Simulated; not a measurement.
**TiPd3: a listed cell, distorted in several ways**

How do energy, forces, pressure and gap of TiPd3 change under further strains and shifts, swapped elements? Each case is one self-consistent run.

Program: an electronic-structure code. Level of theory: DFT PBE, scalar-relativistic, plane waves, PAW. These are calculated values, not measurements.

1 further run of the same task is left out (set aside as unsound or not needed).

### 1 The structure to begin with

The structure is cubic, space group Pm-3m (No. 221). The conventional cell has a = 3.820 Å, b = 3.820 Å, c = 3.820 Å, α = 90.00°, β = 90.00°, γ = 90.00°. Around Ti (site symmetry m-3m) lie 12 Pd at 2.70 Å. Around Pd (site symmetry 4/mmm) lie 8 Pd at 2.70 Å and 4 Ti at 2.70 Å.

As a file:

```
CELL_PARAMETERS angstrom
3.82000 0.00000 0.00000
0.00000 3.82000 0.00000
0.00000 0.00000 3.82000
ATOMIC_POSITIONS crystal
Ti 0.00000 0.00000 0.00000
Pd 0.00000 0.50000 0.50000
Pd 0.50000 0.00000 0.50000
Pd 0.50000 0.50000 0.00000
```

The structure comes from the Crystallography Open Database.

### 2 Substitution of an element, cell strained: Pd → Pt, first probe

What differs from the listed cell: Pt takes all sites of Pd, and lengths are scaled by 0.991 as a first guess of the size; strain xx, yy, zz, yz, xz, xy = -2.2, -2.2, -2.2, +0.0, +0.0, +0.0 %.

input.yaml

```yaml
crystal:
  lattice:
    - [3.7025097761, 0.0, 0.0]
    - [0.0, 3.7025097761, 0.0]
    - [0.0, 0.0, 3.7025097761]
  atoms:
    - { symbol: Ti, position: [0.0, 0.0, 0.0] }
    - { symbol: Pt, position: [0.0, 0.5, 0.5] }
    - { symbol: Pt, position: [0.5, 0.0, 0.5] }
    - { symbol: Pt, position: [0.5, 0.5, 0.0] }
basis:
  ecutwfc: 420
kpoints:
  mp_grid: { grid: [6, 6, 6] }
hamiltonian:
  xc: pbe
scf:
  occupations: { method: gaussian, width: 0.1 }
output:
  forces: true
  stress: true
  eigenvalues: true
```

Log (excerpt; [...] marks lines left out):

```text
Warning: RAYON_NUM_THREADS=1 ignored (pool sized by the plan → 1); use --threads N
[...]
Pseudopotentials: kind: paw
Pseudopotential: Ti, paw, valence charge 12, recommended cutoff 420 eV (normal), Ti.paw
Pseudopotential: Pt, paw, valence charge 18, recommended cutoff 420 eV (normal), Pt.paw
Functional definition: PBE
[...]
Crystal: 4 atoms, lattice volume = 50.756 Å³
Basis set: ecut = 420 eV, 1021 PW (Γ), exchange–correlation on 50×50×50 points (8 copies of the dense FFT grid, shifted against one another)
Bands: 40, of which v1, the nominal top of the filled ones, is band 33 counted from 1 (32 counted from 0)
Symmetry: 48 space group operations
Space group: Pm-3m (ITA 221), of the structure as read, at distance tolerance 3.7e-5 Å
k-points: 20 of 216
[...]
SCF iter   1: F=—  HF=-40070.154624 eV  |F-HF|=—  |Δ(HF+E_count)|=         —  Δρ=2.37e-2  dr2=4.99e-1  ethr=1.77e-3  ⟨swp⟩=5.2  Hψ=2718  notcnv=0
[...]
SCF iter   7: F=-40070.103022 eV  HF=-40070.103022 eV  |F-HF|=1.72e-9  |Δ(HF+E_count)|=   2.49e-8  Δρ=2.81e-6  dr2=4.44e-9  ethr=1.52e-10  ⟨swp⟩=4.0  Hψ=2359  notcnv=0
[...]
SCF converged after 7 iterations
Free energy (F): -40070.103022 eV
[...]
E sigma→0 (E₀):  -40070.098540 eV
Entropy (-TS):   -0.008965 eV (-2.241 meV/atom)
Fermi energy:    27.449566 eV
[...]
--- Forces (eV/Å), atoms counted from 1 ---
  atom   1  Ti    -0.00000000     0.00000000     0.00000000
  atom   2  Pt     0.00000000    -0.00000000     0.00000000
  atom   3  Pt     0.00000000    -0.00000000    -0.00000000
  atom   4  Pt     0.00000000    -0.00000000     0.00000000
[...]
--- Stress (GPa, compression-positive) ---
       73.194416       0.000000       0.000000
        0.000000      73.194416       0.000000
        0.000000       0.000000      73.194416
  P = ⅓ Tr σ = 73.1944 GPa (731.944 kbar)
--- Band table (eV; the first three rows and the last of 20) ---
[...]
```

It took 0.76 s on 1 thread of an x86-64 CPU, shared host; peak memory 0.39 GiB.

### 3 One element swapped, cell strained: Pd → Pt

Changes to input.yaml since step 2:

```diff
@@ -13,3 +13,3 @@
 kpoints:
-  mp_grid: { grid: [6, 6, 6] }
+  mp_grid: { grid: [12, 12, 12] }
 hamiltonian:
```

Log (excerpt; [...] marks lines left out):

```text
Warning: RAYON_NUM_THREADS=1 ignored (pool sized by the plan → 1); use --threads N
[...]
[... 4 set-up lines as earlier in the session ...]
[...]
Crystal: 4 atoms, lattice volume = 50.756 Å³
Basis set: ecut = 420 eV, 1021 PW (Γ), exchange–correlation on 50×50×50 points (8 copies of the dense FFT grid, shifted against one another)
Bands: 40, of which v1, the nominal top of the filled ones, is band 33 counted from 1 (32 counted from 0)
[... 2 set-up lines as earlier in the session ...]
k-points: 84 of 1728
[...]
SCF iter   1: F=—  HF=-40070.157296 eV  |F-HF|=—  |Δ(HF+E_count)|=         —  Δρ=2.34e-2  dr2=4.82e-1  ethr=1.77e-3  ⟨swp⟩=5.3  Hψ=11376  notcnv=0
[...]
SCF iter   7: F=-40070.104863 eV  HF=-40070.104863 eV  |F-HF|=5.33e-9  |Δ(HF+E_count)|=   4.64e-8  Δρ=4.14e-6  dr2=1.06e-8  ethr=1.52e-10  ⟨swp⟩=8.2  Hψ=12133  notcnv=0
[...]
SCF converged after 7 iterations
Free energy (F): -40070.104863 eV
[...]
E sigma→0 (E₀):  -40070.102393 eV
Entropy (-TS):   -0.004941 eV (-1.235 meV/atom)
Fermi energy:    27.351665 eV
[...]
--- Forces (eV/Å), atoms counted from 1 ---
  atom   1  Ti    -0.00000000     0.00000000    -0.00000000
  atom   2  Pt     0.00000000     0.00000000    -0.00000000
  atom   3  Pt    -0.00000000    -0.00000000     0.00000000
  atom   4  Pt     0.00000000    -0.00000000    -0.00000000
[...]
--- Stress (GPa, compression-positive) ---
       73.306767      -0.000000       0.000000
       -0.000000      73.306767       0.000000
        0.000000       0.000000      73.306767
  P = ⅓ Tr σ = 73.3068 GPa (733.068 kbar)
--- Band table (eV; the first three rows and the last of 84) ---
[...]
```

Wall time 2.3 s (1 thread of an x86-64 CPU, shared host); peak memory 0.48 GiB.

### 4 A distortion of lower symmetry

Against the listed cell: strain xx, yy, zz, yz, xz, xy = +2.3, -0.7, +2.3, +0.0, +0.0, +0.0 %; atoms moved by 0.10 Å root mean square, at most 0.17 Å.

input.yaml

```yaml
crystal:
  lattice:
    - [3.9070196, 0.0, 0.0]
    - [0.0, 3.7924196, 0.0]
    - [0.0, 0.0, 3.9070196]
  atoms:
    - { symbol: Ti, position: [0.0, 0.043557532, 0.0] }
    - { symbol: Pd, position: [0.0, 0.4795440053, 0.5] }
    - { symbol: Pd, position: [0.5, -0.0026455426, 0.5] }
    - { symbol: Pd, position: [0.5, 0.4795440053, 0.0] }
basis:
  ecutwfc: 420
kpoints:
  mp_grid: { grid: [10, 10, 10] }
hamiltonian:
  xc: pbe
scf:
  occupations: { method: gaussian, width: 0.1 }
output:
  forces: true
  stress: true
  eigenvalues: true
  populations: true
```

Log (excerpt; [...] marks lines left out):

```text
Warning: RAYON_NUM_THREADS=1 ignored (pool sized by the plan → 1); use --threads N
[...]
[... 2 set-up lines as earlier in the session ...]
Pseudopotential: Pd, paw, valence charge 18, recommended cutoff 420 eV (normal), Pd.paw
[... 1 set-up line as earlier in the session ...]
[...]
Crystal: 4 atoms, lattice volume = 57.891 Å³
Basis set: ecut = 420 eV, 1141 PW (Γ), exchange–correlation on 54×54×54 points (8 copies of the dense FFT grid, shifted against one another)
Bands: 40, of which v1, the nominal top of the filled ones, is band 33 counted from 1 (32 counted from 0)
Symmetry: 8 space group operations
Space group: P4mm (ITA 99), of the structure as read, at distance tolerance 3.9e-5 Å
k-points: 126 of 1000 (time reversal used)
[...]
SCF converged after 6 iterations
Free energy (F): -23420.550233 eV
[...]
E sigma→0 (E₀):  -23420.547925 eV
Entropy (-TS):   -0.004616 eV (-1.154 meV/atom)
Fermi energy:    20.354725 eV
[...]
--- Forces (eV/Å), atoms counted from 1 ---
  atom   1  Ti    -0.00000000    -1.15954370     0.00000000
  atom   2  Pd     0.00000000     0.98687752     0.00000000
  atom   3  Pd     0.00000000    -0.81425549     0.00000000
  atom   4  Pd     0.00000000     0.98687752     0.00000000
[...]
--- Stress (GPa, compression-positive) ---
        9.874307       0.000000       0.000000
        0.000000      13.954255       0.000000
        0.000000       0.000000       9.874307
  P = ⅓ Tr σ = 11.2343 GPa (112.343 kbar)
--- Band table (eV; the first three rows and the last of 126) ---
[...]
--- Löwdin populations: 4 sites ---
  site symbol       q [e]
     0     Ti     12.5497
     1     Pd     17.3124
     2     Pd     17.3545
     3     Pd     17.3124
  spilling = 0.022288 (of n_electrons = 66.000000)
```

Wall time 6.9 s (1 thread of an x86-64 CPU, shared host); peak memory 0.52 GiB.

By site:

```
atom  Löwdin electrons
 Ti1             12.55
 Pd2             17.31
 Pd3             17.35
 Pd4             17.31
```

The Löwdin counts miss 1.47 of the 66 electrons, which the atomic orbitals do not span, so they are no charges.

Sizes of the forces (eV/Å): Ti1 1.16, Pd2 0.99, Pd3 0.81, Pd4 0.99.

### 5 A change within a subgroup

Against the listed cell: strain xx, yy, zz, yz, xz, xy = +0.9, +0.9, +0.9, -4.0, -4.0, -4.0 %.

input.yaml

```yaml
crystal:
  lattice:
    - [3.8548384, -0.1528, -0.1528]
    - [-0.1528, 3.8548384, -0.1528]
    - [-0.1528, -0.1528, 3.8548384]
  atoms:
    - { symbol: Ti, position: [0.0, 0.0, 0.0] }
    - { symbol: Pd, position: [0.0, 0.5, 0.5] }
    - { symbol: Pd, position: [0.5, 0.0, 0.5] }
    - { symbol: Pd, position: [0.5, 0.5, 0.0] }
basis:
  ecutwfc: 420
kpoints:
  mp_grid: { grid: [9, 9, 9] }
hamiltonian:
  xc: pbe
scf:
  occupations: { method: gaussian, width: 0.1 }
output:
  forces: true
  stress: true
  eigenvalues: true
  populations: true
```

Log (excerpt; [...] marks lines left out):

```text
Warning: RAYON_NUM_THREADS=1 ignored (pool sized by the plan → 1); use --threads N
[...]
[... 4 set-up lines as earlier in the session ...]
[...]
Crystal: 4 atoms, lattice volume = 57.005 Å³
Basis set: ecut = 420 eV, 1105 PW (Γ), exchange–correlation on 54×54×54 points (8 copies of the dense FFT grid, shifted against one another)
Bands: 40, of which v1, the nominal top of the filled ones, is band 33 counted from 1 (32 counted from 0)
Symmetry: 12 space group operations
Space group: R-3m (ITA 166), of the structure as read, at distance tolerance 3.8e-5 Å
k-points: 85 of 729
[...]
SCF iter   1: F=—  HF=-23420.210027 eV  |F-HF|=—  |Δ(HF+E_count)|=         —  Δρ=6.00e-3  dr2=7.19e-3  ethr=1.77e-3  ⟨swp⟩=5.1  Hψ=11825  notcnv=0
[...]
SCF converged after 6 iterations
Free energy (F): -23420.209802 eV
[...]
E sigma→0 (E₀):  -23420.206647 eV
Entropy (-TS):   -0.006310 eV (-1.577 meV/atom)
Fermi energy:    20.611233 eV
[...]
--- Forces (eV/Å), atoms counted from 1 ---
  atom   1  Ti    -0.00000000     0.00000000    -0.00000000
  atom   2  Pd    -0.00000000     0.00000000     0.00000000
  atom   3  Pd    -0.00000000     0.00000000    -0.00000000
  atom   4  Pd     0.00000000    -0.00000000     0.00000000
[...]
--- Stress (GPa, compression-positive) ---
       15.741666      10.126525      10.126525
       10.126525      15.741666      10.126525
       10.126525      10.126525      15.741666
  P = ⅓ Tr σ = 15.7417 GPa (157.417 kbar)
--- Band table (eV; the first three rows and the last of 85) ---
[...]
--- Löwdin populations: 4 sites ---
  site symbol       q [e]
     0     Ti     12.5472
     1     Pd     17.3342
     2     Pd     17.3342
     3     Pd     17.3342
  spilling = 0.021971 (of n_electrons = 66.000000)
```

It took 3 s on 1 thread of an x86-64 CPU, shared host; peak memory 0.47 GiB.

Site by site:

```
atom  Löwdin electrons
 Ti1             12.55
 Pd2             17.33
 Pd3             17.33
 Pd4             17.33
```

The Löwdin counts miss 1.45 of the 66 electrons, which the atomic orbitals do not span, so they are no charges.

### 6 A change within a subgroup

The change: strain xx, yy, zz, yz, xz, xy = +0.7, +0.7, +0.7, -6.0, +6.0, -6.0 %; atoms moved by 0.15 Å root mean square, at most 0.17 Å.

input.yaml

```yaml
crystal:
  lattice:
    - [3.8449446, -0.2292, 0.2292]
    - [-0.2292, 3.8449446, -0.2292]
    - [0.2292, -0.2292, 3.8449446]
  atoms:
    - { symbol: Ti, position: [-0.0122769356, 0.0122769356, -0.0122769356] }
    - { symbol: Pd, position: [0.0368334066, 0.5011667197, 0.4766102486] }
    - { symbol: Pd, position: [0.4766102486, -0.0368334066, 0.4988332803] }
    - { symbol: Pd, position: [0.4988332803, 0.5233897514, 0.0368334066] }
basis:
  ecutwfc: 420
kpoints:
  mp_grid: { grid: [9, 9, 9] }
hamiltonian:
  xc: pbe
scf:
  occupations: { method: gaussian, width: 0.1 }
output:
  forces: true
  stress: true
  eigenvalues: true
```

Log (excerpt; [...] marks lines left out):

```text
Warning: RAYON_NUM_THREADS=1 ignored (pool sized by the plan → 1); use --threads N
[...]
[... 4 set-up lines as earlier in the session ...]
[...]
Crystal: 4 atoms, lattice volume = 56.260 Å³
Basis set: ecut = 420 eV, 1137 PW (Γ), exchange–correlation on 54×54×54 points (8 copies of the dense FFT grid, shifted against one another)
Bands: 40, of which v1, the nominal top of the filled ones, is band 33 counted from 1 (32 counted from 0)
Symmetry: 3 space group operations
Space group: R3 (ITA 146), of the structure as read, at distance tolerance 3.8e-5 Å
k-points: 125 of 729 (time reversal used)
[...]
SCF iter   1: F=—  HF=-23418.089851 eV  |F-HF|=—  |Δ(HF+E_count)|=         —  Δρ=6.70e-3  dr2=1.21e-2  ethr=1.77e-3  ⟨swp⟩=5.2  Hψ=17638  notcnv=0
[...]
SCF iter   6: F=-23418.088796 eV  HF=-23418.088796 eV  |F-HF|=3.69e-8  |Δ(HF+E_count)|=   1.90e-7  Δρ=1.09e-5  dr2=6.96e-8  ethr=1.52e-10  ⟨swp⟩=7.1  Hψ=18409  notcnv=0
[...]
SCF converged after 6 iterations
Free energy (F): -23418.088796 eV
[...]
E sigma→0 (E₀):  -23418.083121 eV
Entropy (-TS):   -0.011351 eV (-2.838 meV/atom)
Fermi energy:    20.933241 eV
[...]
--- Forces (eV/Å), atoms counted from 1 ---
  atom   1  Ti    -0.21782008     0.21782008    -0.21782008
  atom   2  Pd    -5.77528305    -2.94500847     3.04807287
  atom   3  Pd     3.04807287     5.77528305     2.94500847
  atom   4  Pd     2.94500847    -3.04807287    -5.77528305
[...]
--- Stress (GPa, compression-positive) ---
       36.492272      22.033912     -22.033909
       22.033909      36.492272      22.033912
      -22.033912      22.033909      36.492272
  P = ⅓ Tr σ = 36.4923 GPa (364.923 kbar)
--- Band table (eV; the first three rows and the last of 125) ---
[...]
```

It took 5.8 s on 1 thread of an x86-64 CPU, shared host; peak memory 0.51 GiB.

### 7 All points side by side

```
step                                         case  energy (meV/atom)  pressure (GPa)  largest force (eV/Å)  gap on the mesh (eV)
   3  one element swapped, cell strained: Pd → Pt                n/a            73.3                  0.00                  0.00
   4               a distortion of lower symmetry               +0.0            11.2                  1.16                  0.00
   5                   a change within a subgroup             +85.3*            15.7                  0.00                  0.00
   6                   a change within a subgroup            +616.2*            36.5                  7.16                  0.00
```

Energies are counted from step 4, with the smearing taken to zero; a star marks another k mesh, which can shift energies by itself, so starred rows don't rank against the others. Other atoms or functionals have another zero of energy (n/a). A gap of 0.00 means none on the mesh at this level.

**Reading.** Among the distorted cells of the listed formula and level the largest force, 7.16 eV/Å, comes in step 6, shared by 3 atoms. The distorted cells of the listed formula and level show no gap on the mesh. Spin-orbit coupling is left out for Pt.
